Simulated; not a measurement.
# C3H5BSi: a spread of methods and bases, part 2 of 2

Gaussian basis; the settings change from run to run. Earlier steps stand in the parts before.

## 8. r2SCAN0/def2-TZVPP

This run has atoms shaken by 0.15 Å, high accuracy, the search for lower states set to off.

in.yaml

```yaml
crystal:
  periodic: [false, false, false]
  atoms:
    - {symbol: B, position_ang: [-1.051831, 0.762804, -0.885105]}
    - {symbol: C, position_ang: [-0.316091, -0.855472, -1.399685]}
    - {symbol: C, position_ang: [0.490135, -1.099030, -0.401492]}
    - {symbol: C, position_ang: [0.966412, -0.794573, 0.650954]}
    - {symbol: Si, position_ang: [0.090662, 0.794694, 0.925895]}
    - {symbol: H, position_ang: [-1.286653, 1.382359, -1.044397]}
    - {symbol: H, position_ang: [-0.905279, -1.981956, -1.946401]}
    - {symbol: H, position_ang: [1.577369, -1.770059, 1.014424]}
    - {symbol: H, position_ang: [-0.586696, 1.125761, 1.963186]}
    - {symbol: H, position_ang: [0.899963, 2.036097, 0.661392]}
basis:
  gaussian: {orbitals: def2-TZVPP}
hamiltonian: {xc: {name: r2SCAN0}}
accuracy: high
scf: {lower_state_search: off}
output: {forces: true}
```

Launch:

```sh
dft run in.yaml --threads 2 --pin off --events-out ev --progress --plain --max-ram 4352MiB
```

Standard output:

```text
Functional definition: r2SCAN0
  name "r2SCAN0"
  cite "Bursch, Neugebauer, Ehlert & Grimme, J. Chem. Phys. 156, 134105 (2022) doi:10.1063/5.0086040"
  cite "Furness, Kaplan, Ning, Perdew & Sun, J. Phys. Chem. Lett. 11, 8208 (2020) doi:10.1021/acs.jpclett.0c02405"
  cite "Furness, Kaplan, Ning, Perdew & Sun, J. Phys. Chem. Lett. 11, 9248 (2020) doi:10.1021/acs.jpclett.0c03077"
  parent r2scan
  parameter a = 0.25
  parameter k0 = 0.174
  parameter k1 = 0.065
  parameter a1 = 4.9479
  exchange = (1 - a)*r2scan_x(k0 = k0, k1 = k1, a1 = a1) + a*exact_x
  correlation = r2scan_c
these checks for a lower state are left out or cut short: stability, starts, cluster_reference, orbital_swaps, neighbouring_geometries, increment
4065 factors; integrals over basis functions are off by at most 5.1e-9 eV
mean field evaluation 1: about -11718.5147 eV, gradient 5.7e1 eV
mean field evaluation 2: about -11713.5396 eV, gradient 6.9e1 eV
mean field evaluation 4: about -11726.6133 eV, gradient 7.3e0 eV
mean field evaluation 8: about -11726.9811 eV, gradient 4.4e-1 eV
mean field evaluation 16: about -11726.9818 eV, gradient 3.8e-3 eV
mean field evaluation 32: about -11726.9818 eV, gradient 7.8e-8 eV
mean field -11726.98179190 eV, -430.9586320184 hartree, gradient 7.8e-8 eV, S^2 0.000000; 0 other end points of the search recorded, 0 dependent functions left out
the calculation of the forces begins
reference -11726.98179271 eV, -430.9586320483 hartree; 21, 21 occupied and 215, 215 virtual orbitals, 4065 factors
Total energy: -11726.98179271 eV, -430.9586320483 hartree
Atom 0 at    -1.051831     0.762804    -0.885105 Å, force    23.815213   -53.293487    15.103245 eV/Å
Atom 1 at    -0.316091    -0.855472    -1.399685 Å, force    -4.517525    -1.164760    -3.629064 eV/Å
Atom 2 at     0.490135    -1.099030    -0.401492 Å, force    -4.976117     0.009709    -6.666574 eV/Å
Atom 3 at     0.966412    -0.794573     0.650954 Å, force     6.057491    -2.543187     8.908566 eV/Å
Atom 4 at     0.090662     0.794694     0.925895 Å, force     1.651812     0.301773    -5.695096 eV/Å
Atom 5 at    -1.286653     1.382359    -1.044397 Å, force   -20.776331    49.334061   -14.960720 eV/Å
Atom 6 at    -0.905279    -1.981956    -1.946401 Å, force     1.783735     4.063316     1.664095 eV/Å
Atom 7 at     1.577369    -1.770059     1.014424 Å, force    -0.699752     3.030684     0.072236 eV/Å
Atom 8 at    -0.586696     1.125761     1.963186 Å, force    -2.723901     0.780015     5.036194 eV/Å
Atom 9 at     0.899963     2.036097     0.661392 Å, force     0.385375    -0.518125     0.167118 eV/Å
Dipole moment:    -0.073783    -0.265022     0.275083 e Å
Checks for a lower state left out: stability, starts, cluster_reference, orbital_swaps, neighbouring_geometries, increment
```

It took 32 s on 2 threads of AMD EPYC 7B13, shared host; peak memory 1.5 GiB.

Largest force 60.295 eV/Å, dipole 1.87 D.

## 9. B2PLYP/def2-TZVP

This run has atoms shaken by 0.03 Å, a grid of angular degree 47, the search for lower states set to full.

in.yaml

```yaml
crystal:
  periodic: [false, false, false]
  atoms:
    - {symbol: B, position_ang: [-0.857627, 0.368911, -0.883298]}
    - {symbol: C, position_ang: [-0.590987, -0.883510, -1.314602]}
    - {symbol: C, position_ang: [0.170989, -0.709692, -0.183889]}
    - {symbol: C, position_ang: [1.067711, -0.789891, 0.845642]}
    - {symbol: Si, position_ang: [0.385542, 0.767318, 1.010022]}
    - {symbol: H, position_ang: [-1.393206, 1.456932, -0.972966]}
    - {symbol: H, position_ang: [-0.707232, -1.751268, -2.058303]}
    - {symbol: H, position_ang: [1.686969, -1.625452, 1.125762]}
    - {symbol: H, position_ang: [-0.678419, 1.089441, 2.022916]}
    - {symbol: H, position_ang: [1.088026, 1.936004, 0.502624]}
basis:
  gaussian: {orbitals: def2-TZVP, final_grid: {core_spheres: 20, valence_spheres: 16, degree: 47}}
hamiltonian: {xc: {name: B2PLYP}}
scf: {lower_state_search: full}
```

Launched as before.

Standard output:

```text
Functional definition: B2PLYP
  name "B2PLYP"
  cite "Grimme, J. Chem. Phys. 124, 034108 (2006) doi:10.1063/1.2148954"
  cite "Becke, Phys. Rev. A 38, 3098 (1988) doi:10.1103/PhysRevA.38.3098"
  cite "Lee, Yang & Parr, Phys. Rev. B 37, 785 (1988) doi:10.1103/PhysRevB.37.785"
  parameter a = 0.53
  parameter c = 0.27
  exchange = (1 - a)*b88_x + a*exact_x
  correlation = (1 - c)*lyp_c + c*(mp2_os + mp2_ss)
1250 factors; integrals over basis functions are off by at most 1.0e-3 eV
mean field evaluation 1: about -11723.6785 eV, gradient 5.4e1 eV
mean field evaluation 2: about -11723.8717 eV, gradient 5.3e1 eV
mean field evaluation 4: about -11730.8491 eV, gradient 7.9e0 eV
mean field evaluation 8: about -11731.0127 eV, gradient 4.7e-1 eV
mean field evaluation 16: about -11731.0133 eV, gradient 4.7e-5 eV
mean field -11731.01326318 eV, -431.1067858556 hartree, gradient 5.9e-6 eV, S^2 0.000000; 0 other end points of the search recorded, 0 dependent functions left out
9 core orbitals not correlated: weight in the atoms' cores, before any rotation towards them, 1.000 or more for the frozen orbitals, at most 0.000 for the correlated occupied ones
reference -11731.01343895 eV, -431.1067923150 hartree; 12, 12 occupied and 170, 170 virtual orbitals, 1250 factors
second order -22.91553015 eV of doubles, -0.00000000 eV of singles
Total energy: -11737.20063209 eV, -431.3341674692 hartree
```

Run time: 7.5 s. Hardware: 2 threads of AMD EPYC 7B13, shared host; peak memory 0.5 GiB.

## 10. wPBEh/6-31G*

This run has charge +1, multiplicity 2.

in.yaml

```yaml
crystal:
  periodic: [false, false, false]
  atoms:
    - {symbol: B, position_ang: [-0.864940, 0.396558, -0.872079]}
    - {symbol: C, position_ang: [-0.590679, -0.908866, -1.354941]}
    - {symbol: C, position_ang: [0.185470, -0.717274, -0.226836]}
    - {symbol: C, position_ang: [1.044532, -0.827003, 0.815327]}
    - {symbol: Si, position_ang: [0.384708, 0.794425, 0.999391]}
    - {symbol: H, position_ang: [-1.439203, 1.431236, -0.951419]}
    - {symbol: H, position_ang: [-0.725481, -1.718648, -2.049430]}
    - {symbol: H, position_ang: [1.683130, -1.635039, 1.125012]}
    - {symbol: H, position_ang: [-0.700209, 1.119495, 1.956395]}
    - {symbol: H, position_ang: [1.105771, 2.013815, 0.561483]}
basis:
  gaussian: {orbitals: "6-31G*"}
total_charge: 1
magnetization: {spin_polarized: true, initial_magnetization: 1}
hamiltonian: {xc: {name: wPBEh}}
output: {forces: true}
```

Launched as before.

Standard output:

```text
Functional definition: wPBEh
  name "wPBEh"
  cite "Heyd, Scuseria & Ernzerhof, J. Chem. Phys. 118, 8207 (2003) doi:10.1063/1.1564060"
  cite "Krukau, Vydrov, Izmaylov & Scuseria, J. Chem. Phys. 125, 224106 (2006) doi:10.1063/1.2404663"
  cite "Heyd & Scuseria, J. Chem. Phys. 120, 7274 (2004) doi:10.1063/1.1668634"
  cite "Ernzerhof & Perdew, J. Chem. Phys. 109, 3313 (1998) doi:10.1063/1.476928"
  cite "Perdew, Burke & Ernzerhof, Phys. Rev. Lett. 77, 3865 (1996) doi:10.1103/PhysRevLett.77.3865"
  parent pbe
  parameter a = 0.25
  parameter omega = 0.11/bohr
  exchange = wpbe_x - a*pbe_x_sr(omega) + a*exact_x_sr(omega)
  correlation = pbe_c
896 factors; integrals over basis functions are off by at most 8.4e-4 eV
118 factors; integrals over basis functions are off by at most 3.8e-7 eV
mean field evaluation 1: about -11713.9386 eV, gradient 4.7e1 eV
mean field evaluation 2: about -11685.2348 eV, gradient 8.3e1 eV
mean field evaluation 4: about -11726.6354 eV, gradient 6.6e0 eV
mean field evaluation 8: about -11727.1523 eV, gradient 9.9e-1 eV
mean field evaluation 16: about -11727.1599 eV, gradient 1.6e-3 eV
mean field -11727.15988181 eV, -430.9651767022 hartree, gradient 3.9e-5 eV, S^2 0.769432; 0 other end points of the search recorded, 0 dependent functions left out
the calculation of the forces begins
reference -11727.15991392 eV, -430.9651778822 hartree; 21, 20 occupied and 68, 69 virtual orbitals, 896 factors
Total energy: -11727.15991392 eV, -430.9651778822 hartree
Atom 0 at    -0.864940     0.396558    -0.872079 Å, force    -0.106451     1.509738     0.828568 eV/Å
Atom 1 at    -0.590679    -0.908866    -1.354941 Å, force     0.929439    -1.875279    -0.000107 eV/Å
Atom 2 at     0.185470    -0.717274    -0.226836 Å, force    -1.835824     0.085275    -2.321403 eV/Å
Atom 3 at     1.044532    -0.827003     0.815327 Å, force     1.177945    -1.182321     0.765840 eV/Å
Atom 4 at     0.384708     0.794425     0.999391 Å, force    -0.517661     2.525768     0.952230 eV/Å
Atom 5 at    -1.439203     1.431236    -0.951419 Å, force     0.017663    -0.023011     0.008515 eV/Å
Atom 6 at    -0.725481    -1.718648    -2.049430 Å, force    -0.057149    -0.185330    -0.192250 eV/Å
Atom 7 at     1.683130    -1.635039     1.125012 Å, force     0.176078    -0.222461     0.085259 eV/Å
Atom 8 at    -0.700209     1.119495     1.956395 Å, force     0.063703    -0.337608    -0.028639 eV/Å
Atom 9 at     1.105771     2.013815     0.561483 Å, force     0.152257    -0.294771    -0.098014 eV/Å
Dipole moment:     0.011807    -0.096609    -0.046906 e Å
```

It took 3 s on 2 threads of AMD EPYC 7B13, shared host.

Largest force 2.961 eV/Å, ⟨S²⟩ 0.769.

## 11. All runs side by side

| level | charge | multiplicity | geometry | functions | energy (eV) | time |
| --- | --- | --- | --- | --- | --- | --- |
| wB97/pcseg-2 | 0 | 1 | scaled | 224 | -11731.599 | 8 s |
| SVWN5/def2-SVP | 0 | 1 | relaxed | 99 | -11669.149 | 0.85 s |
| PBE0/x2c-TZVPPall | 0 | 3 | shaken | 236 | -11749.623 | 55 s |
| PBE/aug-cc-pVTZ | 1 | 2 | relaxed | 349 | -11727.321 | 11 s |
| PBE0/pcseg-2 | 0 | 3 | relaxed | 224 | -11732.707 | 16 s |
| wPBEh/def2-TZVPP | 0 | 1 | scaled | 236 | -11733.860 | 5.5 s |
| r2SCAN0/def2-TZVPP | 0 | 1 | shaken | 236 | -11726.982 | 32 s |
| B2PLYP/def2-TZVP | 0 | 1 | shaken | 191 | -11737.201 | 7.5 s |
| wPBEh/6-31G* | 1 | 2 | relaxed | 89 | -11727.160 | 3 s |

## 12. Outcome

The summary covers parts 1 to 2.

```
quantity                    value
    runs                        9
quickest   SVWN5/def2-SVP, 0.85 s
 slowest  PBE0/x2c-TZVPPall, 55 s
```

In words: The runs differ in state or geometry as well as level, so their energies can't be set against each other. Run time spans a factor of 65, from SVWN5/def2-SVP to PBE0/x2c-TZVPPall. The jobs differ in tasks and options as well as level. At the PBE0-D4/def2-TZVP geometry and in the same state, runs without warnings or point charges leave forces up to 0.77 eV/Å (SVWN5/def2-SVP), against 60.3 eV/Å where the atoms were moved.
